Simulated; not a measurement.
# BiAsS: one candidate of a structure search, part 3 of 3

Aim: relax a trial structure of BiAsS and see where it ends.

DFT PBE, scalar-relativistic, plane waves, PAW. The steps go on from the part before.

**5. Changed: structure, spin_polarized true, accuracy medium, ecutwfc left out**

File input.yaml:

```yaml
crystal:
  lattice:
    - [2.3571036556, 1.3608744301, 8.5254076142]
    - [-2.3571036556, 1.3608744301, 8.5254076142]
    - [0.0, -2.7217488602, 8.5254076142]
  atoms:
    - { symbol: Bi, position: [0.1355095586, 0.1355095586, 0.1355095586], spin: 0.2 }
    - { symbol: Bi, position: [0.8644904414, 0.8644904414, 0.8644904414], spin: 0.2 }
    - { symbol: As, position: [0.7146745684, 0.7146745684, 0.7146745684], spin: 0.2 }
    - { symbol: As, position: [0.2853254316, 0.2853254316, 0.2853254316], spin: 0.2 }
    - { symbol: S, position: [0.6263517892, 0.6263517892, 0.6263517892], spin: 0.2 }
    - { symbol: S, position: [0.3736482108, 0.3736482108, 0.3736482108], spin: 0.2 }
kpoints:
  mp_grid: { grid: [12, 12, 12] }
hamiltonian:
  xc: pbe
scf:
  occupations: { method: gaussian, width: 0.1 }
output:
  forces: true
  eigenvalues: true
  stress: true
magnetization:
  spin_polarized: true
accuracy: medium
```

The run is started by

```console
dft run input.yaml --threads 1 --pin off --max-ram 2560MiB --backend cpu --events-out ev --progress --plain --runs-dir out
```

What it wrote, cut to the lines that bear on the results:

```text
Warning: RAYON_NUM_THREADS=1 ignored (pool sized by the plan → 1); use --threads N
[...]
Pseudopotentials: kind: paw
Pseudopotential: Bi, paw, valence charge 15, recommended cutoff 420 eV (normal), Bi.paw
Pseudopotential: As, paw, valence charge 15, recommended cutoff 420 eV (normal), As.paw
Pseudopotential: S, paw, valence charge 6, recommended cutoff 420 eV (normal), S.paw
Functional definition: PBE
[...]
Crystal: 6 atoms, lattice volume = 164.083 Å³
[...]
WARN: the starting moments were not kept: the SCF closed with an absolute magnetisation of 1.1e-5 μB, where they sum to 1.2 μB in size (6 sites). That is at most 0.1 of that sum. Measured as dr2_m measures the in/out step, that magnetisation stands 6.7e-12 eV from none, at or under the [...]
Fermi energy:    8.331631 eV
[...]
--- Forces (eV/Å), atoms counted from 1 ---
  atom   1  Bi     0.00000000    -0.00000000    -0.00251539
  atom   2  Bi     0.00000000     0.00000000     0.00251539
  atom   3  As     0.00000000    -0.00000000    -0.00267785
  atom   4  As     0.00000000     0.00000000     0.00267785
  atom   5  S      0.00000000    -0.00000000     0.00140707
  atom   6  S      0.00000000     0.00000000    -0.00140707
[...]
--- Stress (GPa, compression-positive) ---
       -0.012952       0.000000      -0.000000
        0.000000      -0.012952      -0.000000
       -0.000000      -0.000000       0.013869
  P = ⅓ Tr σ = -0.0040 GPa (-0.040 kbar)
--- Band table (eV; the first three rows and the last of 378) ---
[...]
```

It took 69 s on 1 thread of AMD EPYC 9R45 (Zen 5), shared host; peak memory 1.7 GiB.

| run | ending | energy change | pressure (GPa) | gap (eV) | force (eV/Å) | cycles | time |
| --- | --- | --- | --- | --- | --- | --- | --- |
| step 4 | converged | 0 | 0.0 | 0.00 | 0.00 | - | 2.7 min |
| variant | converged | 0.0 meV/atom | 0.0 | 0.00 | 0.00 | 15 | 69 s |

With the changed structure, spin polarisation and accuracy level the energy stays within 0.5 meV/atom: no moment survives, so both runs end on the same non-magnetic state.

**6. Summary of results**

This closing draws on all 3 parts. Changes of volume or cell count from the first structure of part 1.

| quantity | value |
| --- | --- |
| symmetry at the end (tolerance 0.05 Å) | space group R-3m (No. 166) |
| conventional cell | a = 4.714 Å, b = 4.714 Å, c = 25.576 Å, α = 90.00°, β = 90.00°, γ = 120.00° |
| volume | 27.35 Å³/atom |
| energy over the elements | +0.18 eV/atom |
| gap on the mesh | none (metal) |

The space group R-3m (No. 166) is kept, and the volume per atom grows by 22.8 % from the first guess. The formation energy is positive, so the separate elements lie lower. No finished test with a distortion of lower symmetry is shown, so the end may be a saddle point. The runs treat Bi without spin-orbit coupling.
